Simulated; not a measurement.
# TaRu: energy landscapes

This session takes TaRu and sets out to map the energy of atom 2 (Ru) over a plane and compute energies and forces of randomly disturbed cells.

Computed with an electronic-structure code (DFT PBEsol, scalar-relativistic, plane waves, PAW, unless a step's input says otherwise).

1 further run of the same task is left out (set aside as unsound or not needed).

## 1. The starting structure

It takes space group P4/mmm (No. 123, tetragonal). Conventional cell: a = 3.023 Å, b = 3.023 Å, c = 3.387 Å, α = 90.00°, β = 90.00°, γ = 90.00°. Ta (site symmetry 4/mmm) has 8 Ru at 2.73 Å and 4 Ta at 3.02 Å as nearest neighbours. Ru (site symmetry 4/mmm) has 8 Ta at 2.73 Å and 4 Ru at 3.02 Å as nearest neighbours.

Structure file:

```
CELL_PARAMETERS angstrom
3.02346 0.00000 0.00000
0.00000 3.02346 0.00000
0.00000 0.00000 3.38723
ATOMIC_POSITIONS crystal
Ta 0.50000 0.50000 0.50000
Ru 0.00000 0.00000 0.00000
```

It is the result of an earlier relaxation at this level (volume 15.48 Å³/atom; gap on the mesh: none (metal)).

## 2. The reference cell

Reference values: F = -15623.5980 eV; pressure 0.13 GPa; largest force 0.000 eV/Å; gap on the mesh none (metal). It was computed beforehand with the settings of the runs below.

## 3. Next: one atom moved over a plane

Atom 2 (Ru) is moved by p along (1.000, 0.000, 0.000) and q along (0.000, 1.000, 0.000) (Å), all else fixed; its images in the other cells move with it. Points alike by symmetry are run once.

## 4. At p = -0.600, q = -0.600

Input file input.yaml:

```yaml
crystal:
  lattice:
    - [3.0234565505, 0.0, 0.0]
    - [0.0, 3.0234565505, 0.0]
    - [0.0, 0.0, 3.3872292745]
  atoms:
    - { symbol: Ta, position: [0.5, 0.5, 0.5] }
    - { symbol: Ru, position: [-0.198448362, -0.198448362, 0.0] }
basis:
  ecutwfc: 420
kpoints:
  mp_grid: { grid: [20, 20, 18] }
hamiltonian:
  xc: pbesol
scf:
  occupations: { method: gaussian, width: 0.15 }
output:
  forces: true
  stress: true
  eigenvalues: true
```

The run is started by

```bash
dft run input.yaml --threads 2 --pin off --max-ram 5120MiB --backend cpu --events-out ev --progress --plain --runs-dir out
```

What it wrote (excerpt; [...] marks lines left out):

```text
Warning: RAYON_NUM_THREADS=2 ignored (pool sized by the plan → 2); use --threads N
[...]
Pseudopotentials: kind: paw
Pseudopotential: Ta, paw, valence charge 13, recommended cutoff 420 eV (normal), Ta.paw
Pseudopotential: Ru, paw, valence charge 16, recommended cutoff 420 eV (normal), Ru.paw
Functional definition: PBEsol
[...]
Crystal: 2 atoms, lattice volume = 30.964 Å³
Basis set: ecut = 420 eV, 595 PW (Γ), exchange–correlation on 48×48×48 points (8 copies of the dense FFT grid, shifted against one another)
Bands: 19, of which v1, the nominal top of the filled ones, is band 15 counted from 1 (14 counted from 0)
Symmetry: 4 space group operations
Space group: Amm2 (ITA 38), of the structure as read, at distance tolerance 3.1e-5 Å
k-points: 1110 of 7200 (time reversal used)
[...]
SCF iter   1: F=—  HF=-15620.554767 eV  |F-HF|=—  |Δ(HF+E_count)|=         —  Δρ=1.21e-2  dr2=3.84e-2  ethr=1.77e-3  ⟨swp⟩=5.1  Hψ=95496  notcnv=0
[...]
SCF iter   6: F=-15620.543844 eV  HF=-15620.543844 eV  |F-HF|=5.12e-8  |Δ(HF+E_count)|=   3.42e-7  Δρ=1.67e-5  dr2=7.22e-8  ethr=3.45e-10  ⟨swp⟩=3.3  Hψ=94411  notcnv=0
[...]
SCF converged after 6 iterations
Free energy (F): -15620.543844 eV
[...]
E sigma→0 (E₀):  -15620.535919 eV
Entropy (-TS):   -0.015851 eV (-7.925 meV/atom)
Fermi energy:    21.636277 eV
[...]
--- Forces (eV/Å), atoms counted from 1 ---
  atom   1  Ta    -7.06558008    -7.06558008     0.00000000
  atom   2  Ru     7.06580409     7.06580409     0.00000000
[...]
--- Stress (GPa, compression-positive) ---
       36.114311      23.893578       0.000000
       23.893578      36.114311       0.000000
        0.000000       0.000000     107.254237
  P = ⅓ Tr σ = 59.8276 GPa (598.276 kbar)
--- Band table (eV; the first three rows and the last of 1110) ---
  k-point 0: bands = ["-51.2159", "-46.1203", "-21.8963", "-21.2811", "-21.0247", "-12.6531", "-12.6437", "-12.5244", "13.2964", "15.3831", "16.9819", "18.3239", "19.4983", "19.7511", "20.1320", "23.3973", "23.6021", "26.1807", "27.7359"]
[...]
```

It took 12 s on 2 threads of Intel Xeon 6975P-C (Granite Rapids), shared host; peak memory 0.93 GiB.

## 5. Point p = -0.600, q = 0.000

input.yaml: that of step 4 with these lines changed.

```diff
@@ -7,3 +7,3 @@
     - { symbol: Ta, position: [0.5, 0.5, 0.5] }
-    - { symbol: Ru, position: [-0.198448362, -0.198448362, 0.0] }
+    - { symbol: Ru, position: [-0.198448362, 0.0, 0.0] }
 basis:
```

The run is started by

```bash
dft run input.yaml --threads 2 --pin off --max-ram 5120MiB --backend cpu --events-out ev --progress --plain --runs-dir out
```

What it wrote (excerpt; [...] marks lines left out):

```text
Warning: RAYON_NUM_THREADS=2 ignored (pool sized by the plan → 2); use --threads N
[...]
Pseudopotentials: kind: paw
Pseudopotential: Ta, paw, valence charge 13, recommended cutoff 420 eV (normal), Ta.paw
Pseudopotential: Ru, paw, valence charge 16, recommended cutoff 420 eV (normal), Ru.paw
Functional definition: PBEsol
[...]
Crystal: 2 atoms, lattice volume = 30.964 Å³
Basis set: ecut = 420 eV, 595 PW (Γ), exchange–correlation on 48×48×48 points (8 copies of the dense FFT grid, shifted against one another)
Bands: 19, of which v1, the nominal top of the filled ones, is band 15 counted from 1 (14 counted from 0)
Symmetry: 4 space group operations
Space group: Pmm2 (ITA 25), of the structure as read, at distance tolerance 3.1e-5 Å
k-points: 1210 of 7200 (time reversal used)
[...]
SCF iter   1: F=—  HF=-15622.688252 eV  |F-HF|=—  |Δ(HF+E_count)|=         —  Δρ=1.19e-2  dr2=4.62e-2  ethr=1.77e-3  ⟨swp⟩=5.1  Hψ=100149  notcnv=0
[...]
SCF iter   6: F=-15622.679844 eV  HF=-15622.679844 eV  |F-HF|=6.92e-9  |Δ(HF+E_count)|=   8.60e-8  Δρ=9.07e-6  dr2=1.45e-8  ethr=3.45e-10  ⟨swp⟩=6.4  Hψ=105486  notcnv=0
[...]
SCF converged after 6 iterations
Free energy (F): -15622.679844 eV
[...]
E sigma→0 (E₀):  -15622.673424 eV
Entropy (-TS):   -0.012840 eV (-6.420 meV/atom)
Fermi energy:    21.704904 eV
[...]
--- Forces (eV/Å), atoms counted from 1 ---
  atom   1  Ta    -3.34394972     0.00000000     0.00000000
  atom   2  Ru     3.34403193     0.00000000     0.00000000
[...]
--- Stress (GPa, compression-positive) ---
        4.923254       0.000000       0.000000
        0.000000      30.059714       0.000000
        0.000000       0.000000      34.571055
  P = ⅓ Tr σ = 23.1847 GPa (231.847 kbar)
--- Band table (eV; the first three rows and the last of 1210) ---
  k-point 0: bands = ["-51.1103", "-46.3322", "-21.3155", "-21.1983", "-21.0089", "-12.8219", "-12.7095", "-12.6821", "13.1502", "14.9796", "17.0553", "18.0174", "20.0466", "20.2434", "20.8174", "24.3511", "24.3999", "25.1188", "27.7125"]
[...]
```

It took 14 s on 2 threads of Intel Xeon 6975P-C (Granite Rapids), shared host; peak memory 0.98 GiB.

## 6. p = -0.600, q = -0.300

input.yaml: that of step 5 with these lines changed.

```diff
@@ -7,3 +7,3 @@
     - { symbol: Ta, position: [0.5, 0.5, 0.5] }
-    - { symbol: Ru, position: [-0.198448362, 0.0, 0.0] }
+    - { symbol: Ru, position: [-0.198448362, -0.099224181, 0.0] }
 basis:
```

The run is started by

```bash
dft run input.yaml --threads 2 --pin off --max-ram 5120MiB --backend cpu --events-out ev --progress --plain --runs-dir out
```

What it wrote (excerpt; [...] marks lines left out):

```text
[...]
SCF converged after 6 iterations
Free energy (F): -15622.145899 eV
[...]
E sigma→0 (E₀):  -15622.138753 eV
Entropy (-TS):   -0.014292 eV (-7.146 meV/atom)
Fermi energy:    21.645464 eV
[...]
--- Forces (eV/Å), atoms counted from 1 ---
  atom   1  Ta    -4.34306720    -3.55815744     0.00000000
  atom   2  Ru     4.34319392     3.55832046     0.00000000
[...]
--- Stress (GPa, compression-positive) ---
       13.765022      12.249510       0.000000
       12.249512      33.321203       0.000000
        0.000000       0.000000      54.356906
  P = ⅓ Tr σ = 33.8144 GPa (338.144 kbar)
--- Band table (eV; the first three rows and the last of 2020) ---
  k-point 0: bands = ["-51.1265", "-46.2409", "-21.4363", "-21.2161", "-21.0101", "-12.7488", "-12.6541", "-12.6265", "13.1935", "15.1429", "16.9274", "18.1434", "19.8690", "20.1575", "20.7700", "23.7578", "24.0471", "25.5734", "27.7742"]
[...]
```

It took 22 s on 2 threads of Intel Xeon 6975P-C (Granite Rapids), shared host; peak memory 1.4 GiB.

## 7. Point p = -0.300, q = 0.000

input.yaml: that of step 6 with these lines changed.

```diff
@@ -7,3 +7,3 @@
     - { symbol: Ta, position: [0.5, 0.5, 0.5] }
-    - { symbol: Ru, position: [-0.198448362, -0.099224181, 0.0] }
+    - { symbol: Ru, position: [-0.099224181, 0.0, 0.0] }
 basis:
```

The run is started by

```bash
dft run input.yaml --threads 2 --pin off --max-ram 5120MiB --backend cpu --events-out ev --progress --plain --runs-dir out
```

What it wrote (excerpt; [...] marks lines left out):

```text
[...]
SCF converged after 6 iterations
Free energy (F): -15623.356689 eV
[...]
E sigma→0 (E₀):  -15623.345383 eV
Entropy (-TS):   -0.022613 eV (-11.306 meV/atom)
Fermi energy:    21.669313 eV
[...]
--- Forces (eV/Å), atoms counted from 1 ---
  atom   1  Ta    -1.49955711     0.00000000     0.00000000
  atom   2  Ru     1.49976951     0.00000000     0.00000000
[...]
--- Stress (GPa, compression-positive) ---
        1.364852       0.000000       0.000000
        0.000000       9.831051       0.000000
        0.000000       0.000000       8.736447
  P = ⅓ Tr σ = 6.6441 GPa (66.441 kbar)
--- Band table (eV; the first three rows and the last of 1210) ---
  k-point 0: bands = ["-51.1127", "-46.4090", "-21.1943", "-21.1277", "-21.0526", "-12.8784", "-12.7198", "-12.7164", "13.0385", "15.5674", "16.2298", "18.9911", "19.6186", "20.4610", "21.5912", "23.6995", "25.7086", "25.8919", "26.7114"]
[...]
```

It took 17 s on 2 threads of Intel Xeon 6975P-C (Granite Rapids), shared host; peak memory 1 GiB.

## 8. At p = -0.300, q = -0.300

input.yaml: that of step 7 with these lines changed.

```diff
@@ -7,3 +7,3 @@
     - { symbol: Ta, position: [0.5, 0.5, 0.5] }
-    - { symbol: Ru, position: [-0.099224181, 0.0, 0.0] }
+    - { symbol: Ru, position: [-0.099224181, -0.099224181, 0.0] }
 basis:
```

The run is started by

```bash
dft run input.yaml --threads 2 --pin off --max-ram 5120MiB --backend cpu --events-out ev --progress --plain --runs-dir out
```

What it wrote (excerpt; [...] marks lines left out):

```text
Warning: RAYON_NUM_THREADS=2 ignored (pool sized by the plan → 2); use --threads N
[...]
Pseudopotentials: kind: paw
Pseudopotential: Ta, paw, valence charge 13, recommended cutoff 420 eV (normal), Ta.paw
Pseudopotential: Ru, paw, valence charge 16, recommended cutoff 420 eV (normal), Ru.paw
Functional definition: PBEsol
[...]
Crystal: 2 atoms, lattice volume = 30.964 Å³
Basis set: ecut = 420 eV, 595 PW (Γ), exchange–correlation on 48×48×48 points (8 copies of the dense FFT grid, shifted against one another)
Bands: 19, of which v1, the nominal top of the filled ones, is band 15 counted from 1 (14 counted from 0)
Symmetry: 4 space group operations
Space group: Amm2 (ITA 38), of the structure as read, at distance tolerance 3.1e-5 Å
k-points: 1110 of 7200 (time reversal used)
[...]
SCF iter   1: F=—  HF=-15623.052009 eV  |F-HF|=—  |Δ(HF+E_count)|=         —  Δρ=1.40e-2  dr2=8.38e-2  ethr=1.77e-3  ⟨swp⟩=5.0  Hψ=87153  notcnv=0
[...]
SCF iter   6: F=-15623.041219 eV  HF=-15623.041219 eV  |F-HF|=2.83e-8  |Δ(HF+E_count)|=   2.17e-7  Δρ=1.16e-5  dr2=4.17e-8  ethr=3.45e-10  ⟨swp⟩=3.6  Hψ=89940  notcnv=0
[...]
SCF converged after 6 iterations
Free energy (F): -15623.041219 eV
[...]
E sigma→0 (E₀):  -15623.028013 eV
Entropy (-TS):   -0.026413 eV (-13.207 meV/atom)
Fermi energy:    21.627311 eV
[...]
--- Forces (eV/Å), atoms counted from 1 ---
  atom   1  Ta    -1.90338992    -1.90338992     0.00000000
  atom   2  Ru     1.90357460     1.90357460     0.00000000
[...]
--- Stress (GPa, compression-positive) ---
       10.891244       4.735174       0.000000
        4.735174      10.891244       0.000000
        0.000000       0.000000      21.879745
  P = ⅓ Tr σ = 14.5541 GPa (145.541 kbar)
--- Band table (eV; the first three rows and the last of 1110) ---
  k-point 0: bands = ["-51.1229", "-46.3292", "-21.2534", "-21.1480", "-21.0651", "-12.8147", "-12.6724", "-12.6655", "13.0826", "15.5916", "16.2425", "18.8547", "19.7039", "20.4818", "21.2650", "23.5508", "25.1343", "25.7514", "26.9957"]
[...]
```

Run time: 12 s. Hardware: 2 threads of Intel Xeon 6975P-C (Granite Rapids), shared host; peak memory 0.94 GiB.

## 9. Results of the scan

Energy above the undisturbed cell in eV/cell; points alike by symmetry are filled in, and a dash was not computed:

```
 p \ q  -0.600  -0.300  0.000  0.300  0.600
-0.600   3.054   1.452  0.918  1.452  3.054
-0.300   1.452   0.557  0.241  0.557  1.452
 0.000   0.918   0.241  0.000  0.241  0.918
 0.300   1.452   0.557  0.241  0.557  1.452
 0.600   3.054   1.452  0.918  1.452  3.054
```

Pressure in GPa:

| p \ q | -0.600 | -0.300 | 0.000 | 0.300 | 0.600 |
| --- | --- | --- | --- | --- | --- |
| -0.600 | 59.8 | 33.8 | 23.2 | 33.8 | 59.8 |
| -0.300 | 33.8 | 14.6 | 6.6 | 14.6 | 33.8 |
| 0.000 | 23.2 | 6.6 | 0.1 | 6.6 | 23.2 |
| 0.300 | 33.8 | 14.6 | 6.6 | 14.6 | 33.8 |
| 0.600 | 59.8 | 33.8 | 23.2 | 33.8 | 59.8 |

(Continued in part 2 of 2.)
